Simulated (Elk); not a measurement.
# AlSn (P-6m2) in Elk: equation of state

How stiff is AlSn in PBE, and what volume does it want? The cell is scaled to several volumes.

All numbers are computed with Elk 11.2.3 (patched build); they aren't measurements. Logs are shortened: lines on timing, memory, paths and dates and some standing lists are left out, and cuts for length are marked.

**1. The crystal as given**

Symmetry: P-6m2, No. 187, hexagonal system. Conventional cell: a = 4.198 Å, b = 4.198 Å, c = 3.307 Å, α = 90.00°, β = 90.00°, γ = 120.00°. Sn (site symmetry -6m2) has 6 Al at 2.93 Å and 2 Sn at 3.31 Å as nearest neighbours. Around Al (site symmetry -6m2) lie 6 Sn at 2.93 Å and 2 Al at 3.31 Å.

The cell comes from a database or a generator and needn't be the stable form of this composition.

**2. Equation of state, PBE, 23.72 Å³/atom (volume scaled by 0.94)**

elk.in

```
tasks
  0

xctype
  20

rgkmax
  10.0

gmaxvr
  20.0

lmaxapw
  10

lmaxo
  10

nrmtscf
  1.5

nxlo
  2

lorbcnd
  .true.

nempty
  8

epspot
  1e-06

epsengy
  1e-05

maxscl
  120

stype
  3

swidth
  0.001837466

tforce
  .true.

sppath
  './'

avec
  7.77132094763 0.00000000000 0.00000000000
  -3.88566047372 6.73016136149 0.00000000000
  0.00000000000 0.00000000000 6.12146804144

atoms
  2
  'Sn.in'
  1
  0.3333333333 0.6666666667 0.5000000000   0.000 0.000 0.000
  'Al.in'
  1
  0.0000000000 0.0000000000 0.0000000000   0.000 0.000 0.000

ngridk
  7 7 8
```

Sn.in

```
 'Sn'                                       : spsymb
 'tin'                                      : spname
  -50.0000                                  : spzn
   216395.0922                              : spmass
  0.282843E-06    2.6000    49.2770    600    : rminsp, rmt, rmaxsp, nrmt
  17                                        : nstsp
   1   0   1   2.00000  T                   : nsp, lsp, ksp, occsp, spcore
   2   0   1   2.00000  T
   2   1   1   2.00000  T
   2   1   2   4.00000  T
   3   0   1   2.00000  T
   3   1   1   2.00000  T
   3   1   2   4.00000  T
   3   2   2   4.00000  T
   3   2   3   6.00000  T
   4   0   1   2.00000  T
   4   1   1   2.00000  F
   4   1   2   4.00000  F
   4   2   2   4.00000  F
   4   2   3   6.00000  F
   5   0   1   2.00000  F
   5   1   1   1.00000  F
   5   1   2   1.00000  F
   1                                        : apword
    0.1500   0  F                           : apwe0, apwdm, apwve
   0                                        : nlx
   5                                        : nlorb
   0   2                                    : lorbl, lorbord
    0.1500   0  F                           : lorbe0, lorbdm, lorbve
    0.1500   1  F
   1   2                                    : lorbl, lorbord
    0.1500   0  F                           : lorbe0, lorbdm, lorbve
    0.1500   1  F
   2   2                                    : lorbl, lorbord
    0.1500   0  F                           : lorbe0, lorbdm, lorbve
    0.1500   1  F
   1   2                                    : lorbl, lorbord
    0.1500   0  F                           : lorbe0, lorbdm, lorbve
   -3.1993   0  T
   2   2                                    : lorbl, lorbord
    0.1500   0  F                           : lorbe0, lorbdm, lorbve
   -0.9327   0  T
```

Al.in

```
 'Al'                                       : spsymb
 'aluminium'                                : spname
  -13.0000                                  : spzn
   49184.33496                              : spmass
  0.554700E-06    2.2000    55.3437    400    : rminsp, rmt, rmaxsp, nrmt
   6                                        : nstsp
   1   0   1   2.00000  T                   : nsp, lsp, ksp, occsp, spcore
   2   0   1   2.00000  T
   2   1   1   2.00000  F
   2   1   2   4.00000  F
   3   0   1   2.00000  F
   3   1   1   1.00000  F
   1                                        : apword
    0.1500   0  F                           : apwe0, apwdm, apwve
   0                                        : nlx
  4    : nlorb
   0   2                                    : lorbl, lorbord
    0.1500   0  F                           : lorbe0, lorbdm, lorbve
    0.1500   1  F
   1   2                                    : lorbl, lorbord
    0.1500   0  F                           : lorbe0, lorbdm, lorbve
    0.1500   1  F
   1   2                                    : lorbl, lorbord
    0.1500   0  F                           : lorbe0, lorbdm, lorbve
   -2.5562   0  T
   2   2
    0.3000   0  F
    0.3000   1  F
```

Potentials or basis: APW+lo converged.

Run with:

```console
OMP_NUM_THREADS=2 elk
```

INFO.OUT:

```text
┌─────────────────────────┐
│ Elk code version 11.2.3 │
└─────────────────────────┘

All units are atomic (Hartree, Bohr, etc.)

┌─────────────────────────────────────────────────┐
│ Ground-state run starting from atomic densities │
└─────────────────────────────────────────────────┘

Lattice vectors :
   7.771320948       0.000000000       0.000000000
  -3.885660474       6.730161361       0.000000000
   0.000000000       0.000000000       6.121468041

Reciprocal lattice vectors :
  0.8085093061      0.4667930655      -0.000000000
   0.000000000      0.9335861311       0.000000000
   0.000000000      -0.000000000       1.026418053

Unit cell volume      :    320.1665150
Brillouin zone volume :   0.7747537667

Muffin-tin inner radius fraction :   0.1000000000E-01

Nuclei treated as point charges

Species : 1 (Sn)
 parameters loaded from : Sn.in
 name : tin
 nuclear charge    :   -50.00000000
 electronic charge :    50.00000000
 atomic mass :    216395.0922
 muffin-tin radius :    2.600000000
 number of radial points in muffin-tin :    897
 inner part over the whole radius :   0.9999503718E-02
 number on inner part of muffin-tin    :    646
 approximate nuclear radius :   0.8828114845E-04
 number of mesh points to nuclear radius :    336
 atomic positions (lattice), magnetic fields (Cartesian) :
  1 :   0.00000000  0.00000000  0.00000000    0.00000000  0.00000000  0.00000000

Species : 2 (Al)
 parameters loaded from : Al.in
 name : aluminium
 nuclear charge    :   -13.00000000
 electronic charge :    13.00000000
 atomic mass :    49184.33496
 muffin-tin radius :    2.200000000
 number of radial points in muffin-tin :    597
 inner part over the whole radius :   0.9988253821E-02
 number on inner part of muffin-tin    :    421
 approximate nuclear radius :   0.5839653600E-04
 number of mesh points to nuclear radius :    194
 atomic positions (lattice), magnetic fields (Cartesian) :
  1 :   0.66666667  0.33333333  0.50000000    0.00000000  0.00000000  0.00000000

Total number of atoms per unit cell :    2
Total muffin-tin volume :    118.2244147
 ratio of muffin-tin to unit cell volume :   0.3692591487

Spin treatment :
 spin-unpolarised

Number of Bravais lattice symmetries :   24
Number of crystal symmetries         :   12
Crystal has no inversion symmetry
Complex Hermitian eigensolver will be used

k-point grid :      7     7     8
[... 91 lines left out ...]
   atom 1                    :    48.19048129     (  0.6743501876E-04)
  species : 2 (Al)
   atom 1                    :    11.16316230     (  0.4755984568E-03)
 total in muffin-tins        :    59.35364359
 total calculated charge     :    62.99945545
 total charge                :    63.00000000
 error                       :   0.5445502806E-03

┌─────────────────┐
│ Loop number : 2 │
└─────────────────┘

Energies :
 Fermi                       :     0.13682562744877
 sum of occupied eigenvalues :     -3865.8459982565
 electron kinetic            :      6746.0085807323
 core electron kinetic       :      6448.4369997342
 Coulomb                     :     -12985.884219790
 Coulomb potential           :     -10370.695720078
 nuclear-nuclear             :     -618.67652979681
 electron-nuclear            :     -14374.779712054
 Madelung                    :     -7800.5363597511
 xc potential                :     -241.15885891082
 exchange                    :     -180.73722156406
 correlation                 :     -3.2091718980451
 electron entropic           :    -0.18813553349683E-03
 total energy                :     -6423.8222206555
[... 9 lines left out ...]
Charges :
 core                        :    34.00000000
 valence                     :    29.00000000
 interstitial                :    3.645886664
 muffin-tins (core leakage)
  species : 1 (Sn)
   atom 1                    :    48.19115762     (  0.6740326078E-04)
  species : 2 (Al)
   atom 1                    :    11.16295572     (  0.4755094922E-03)
 total in muffin-tins        :    59.35411334
 total calculated charge     :    62.99945558
 total charge                :    63.00000000
 error                       :   0.5444240396E-03

RMS change in Kohn-Sham potential (target) :   0.3359693253     (  0.1000000000E-05)
Absolute change in total energy (target)   :    1.532031426     (  0.1000000000E-04)

[... 13 loops left out; their totals and residuals stand in TOTENERGY.OUT and RMSDVS.OUT ...]

┌──────────────────┐
│ Loop number : 16 │
└──────────────────┘

Energies :
 Fermi                       :     0.23329922637888
 sum of occupied eigenvalues :     -3860.8867484654
 electron kinetic            :      6748.4503825777
 core electron kinetic       :      6449.0597425497
 Coulomb                     :     -12986.354933633
 Coulomb potential           :     -10369.491824708
 nuclear-nuclear             :     -618.67652979681
 electron-nuclear            :     -14376.635931052
 Madelung                    :     -7801.6090212786
 xc potential                :     -239.84530633468
 exchange                    :     -180.77965522571
 correlation                 :     -3.2096725676239
 electron entropic           :    -0.20535315686818E-03
 total energy                :     -6421.8940842017
[... 9 lines left out ...]
Charges :
 core                        :    34.00000000
 valence                     :    29.00000000
 interstitial                :    3.611517072
 muffin-tins (core leakage)
  species : 1 (Sn)
   atom 1                    :    48.22800936     (  0.6562570317E-04)
  species : 2 (Al)
   atom 1                    :    11.16047357     (  0.4645795804E-03)
 total in muffin-tins        :    59.38848293
 total calculated charge     :    62.99946885
 total charge                :    63.00000000
 error                       :   0.5311462635E-03

RMS change in Kohn-Sham potential (target) :   0.3876762589E-08 (  0.1000000000E-05)
Absolute change in total energy (target)   :   0.4479913514E-05 (  0.1000000000E-04)

Convergence targets achieved

┌──────────────────┐
│ Loop number : 17 │
└──────────────────┘

Energies :
 Fermi                       :     0.23329922737350
 sum of occupied eigenvalues :     -3860.8867484162
 electron kinetic            :      6748.4503826875
 core electron kinetic       :      6449.0597425954
 Coulomb                     :     -12986.354933658
 Coulomb potential           :     -10369.491824720
 nuclear-nuclear             :     -618.67652979681
 electron-nuclear            :     -14376.635931085
 Madelung                    :     -7801.6090212978
 xc potential                :     -239.84530638346
 exchange                    :     -180.77965522626
 correlation                 :     -3.2096725676716
 electron entropic           :    -0.20535314355052E-03
 total energy                :     -6421.8940841176
[... 9 lines left out ...]
Charges :
 core                        :    34.00000000
 valence                     :    29.00000000
 interstitial                :    3.611517071
 muffin-tins (core leakage)
  species : 1 (Sn)
   atom 1                    :    48.22800936     (  0.6562570262E-04)
  species : 2 (Al)
   atom 1                    :    11.16047357     (  0.4645795809E-03)
 total in muffin-tins        :    59.38848293
 total calculated charge     :    62.99946885
 total charge                :    63.00000000
 error                       :   0.5311462634E-03

┌──────────────────────────────┐
│ Self-consistent loop stopped │
└──────────────────────────────┘

Warning : core states of species 2 leak from the muffin-tin :   0.4645795809E-03

Wrote STATE.OUT

Warning : forces can be off the total's slope at a low rgkmax or by a GGA

Forces :
 species :    1 (Sn)
  atom :    1
   Hellmann-Feynman          :     0.00000000    0.00000000    0.00000000
   IBS                       :    -0.00000000    0.00000000    0.00000000
   total force               :    -0.00000000    0.00000000    0.00000000
   total magnitude           :     0.00000000
 species :    2 (Al)
  atom :    1
   Hellmann-Feynman          :    -0.00000000    0.00000000    0.00000000
   IBS                       :     0.00000000   -0.00000000    0.00000000
   total force               :     0.00000000   -0.00000000    0.00000000
   total magnitude           :     0.00000000
```

It took 3.6 min on 2 threads of Arm Neoverse V1, shared host; peak memory 0.27 GiB.

What came out:

| Item | Value |
| --- | --- |
| Free energy | -174748.6404 eV |
| Band gap on the k mesh | none (metal or under the smearing width) |
| Density of states at the Fermi level | 0.63 states/eV per cell |

Caveat: some core charge leaks from the spheres.

**3. Equation of state, PBE, 24.23 Å³/atom (volume scaled by 0.96)**

elk.in: that of step 2 with these lines changed.

```diff
@@ -52,5 +52,5 @@
 avec
-  7.77132094763 0.00000000000 0.00000000000
-  -3.88566047372 6.73016136149 0.00000000000
-  0.00000000000 0.00000000000 6.12146804144
+  7.82605036304 0.00000000000 0.00000000000
+  -3.91302518143 6.77755842562 0.00000000000
+  0.00000000000 0.00000000000 6.16457839168
```

Sn.in is that of step 2.

Al.in is that of step 2.

Potentials or basis: APW+lo converged.

Run with:

```console
OMP_NUM_THREADS=2 elk
```

Wall time 3.7 min (2 threads of Arm Neoverse V1, shared host); peak memory 0.27 GiB.

Results (log left out):

- Free energy: -174748.6607 eV
- Band gap on the k mesh: none (metal or under the smearing width)
- Density of states at the Fermi level: 0.54 states/eV per cell

Caveat: some core charge leaks from the spheres.

**4. Equation of state, PBE, 24.73 Å³/atom (volume scaled by 0.98)**

elk.in: that of step 3 with these lines changed.

```diff
@@ -52,5 +52,5 @@
 avec
-  7.82605036304 0.00000000000 0.00000000000
-  -3.91302518143 6.77755842562 0.00000000000
-  0.00000000000 0.00000000000 6.16457839168
+  7.88002482984 0.00000000000 0.00000000000
+  -3.94001241482 6.82430168495 0.00000000000
+  0.00000000000 0.00000000000 6.20709406891
```

Sn.in is that of step 3.

Al.in is that of step 3.

Run with:

```console
OMP_NUM_THREADS=2 elk
```

It took 3.8 min on 2 threads of Arm Neoverse V1, shared host; peak memory 0.28 GiB.

Results (log left out):

| Item | Value |
| --- | --- |
| Free energy | -174748.6730 eV |
| Band gap on the k mesh | none (metal or under the smearing width) |
| Density of states at the Fermi level | 0.48 states/eV per cell |

Caveat: some core charge leaks from the spheres.

**5. Equation of state, PBE, 25.74 Å³/atom (volume scaled by 1.02)**

elk.in: that of step 4 with these lines changed.

```diff
@@ -52,5 +52,5 @@
 avec
-  7.88002482984 0.00000000000 0.00000000000
-  -3.94001241482 6.82430168495 0.00000000000
-  0.00000000000 0.00000000000 6.20709406891
+  7.98580959805 0.00000000000 0.00000000000
+  -3.99290479893 6.91591398155 0.00000000000
+  0.00000000000 0.00000000000 6.29042071090
```

Sn.in is that of step 4.

Al.in is that of step 4.

Run with:

```console
OMP_NUM_THREADS=2 elk
```

It took 4.2 min on 2 threads of Arm Neoverse V1, shared host; peak memory 0.29 GiB.

It converged, with:

- Free energy: -174748.6764 eV
- Band gap on the k mesh: none (metal or under the smearing width)
- Density of states at the Fermi level: 0.41 states/eV per cell

Caveat: some core charge leaks from the spheres.

**6. Equation of state, PBE, 26.25 Å³/atom (volume scaled by 1.04)**

elk.in: that of step 5 with these lines changed.

```diff
@@ -52,5 +52,5 @@
 avec
-  7.98580959805 0.00000000000 0.00000000000
-  -3.99290479893 6.91591398155 0.00000000000
-  0.00000000000 0.00000000000 6.29042071090
+  8.03766695762 0.00000000000 0.00000000000
+  -4.01883347862 6.96082377228 0.00000000000
+  0.00000000000 0.00000000000 6.33126874319
```

Sn.in is that of step 5.

Al.in is that of step 5.

Potentials or basis: APW+lo converged.

Run with:

```console
OMP_NUM_THREADS=2 elk
```

Run time: 4.5 min. Hardware: 2 threads of Arm Neoverse V1, shared host; peak memory 0.29 GiB.

The run converged. Its results:

- Free energy: -174748.6691 eV
- Band gap on the k mesh: none (metal or under the smearing width)
- Density of states at the Fermi level: 0.41 states/eV per cell

Caveat: some core charge leaks from the spheres.

**7. Equation of state, PBE, 26.75 Å³/atom (volume scaled by 1.06)**

elk.in: that of step 6 with these lines changed.

```diff
@@ -52,5 +52,5 @@
 avec
-  8.03766695762 0.00000000000 0.00000000000
-  -4.01883347862 6.96082377228 0.00000000000
-  0.00000000000 0.00000000000 6.33126874319
+  8.08886366893 0.00000000000 0.00000000000
+  -4.04443183437 7.00516142480 0.00000000000
+  0.00000000000 0.00000000000 6.37159638308
```

Sn.in is that of step 6.

Al.in is that of step 6.

Run with:

```console
OMP_NUM_THREADS=2 elk
```

It took 4.5 min on 2 threads of Arm Neoverse V1, shared host; peak memory 0.3 GiB.

It converged, with:

```yaml
Free_energy: -174748.6568 eV
Band_gap_on_the_k_mesh: none (metal or under the smearing width)
Density_of_states_at_the_Fermi_level: 0.39 states/eV per cell
```

Caveat: some core charge leaks from the spheres.

**8. Equation of state, PBE**

Potentials or basis: APW+lo converged.

No new run: the results of the series are fitted here.

Results:

* Equilibrium volume: 25.36 Å³/atom
* Bulk modulus at fixed shape and positions: 50 GPa
* Pressure derivative of the bulk modulus: 4.9

Energy against volume, from the lowest point:
```csv
volume (Å³/atom),energy (meV/atom)
23.722,18.79
24.227,8.61
24.731,2.48
25.236,0.00
25.741,0.76
26.245,4.40
26.750,10.55
```

Caveat: the cell was scaled at fixed shape and fractional positions, which overstates the stiffness of a crystal with free parameters, most of all of layers and chains.
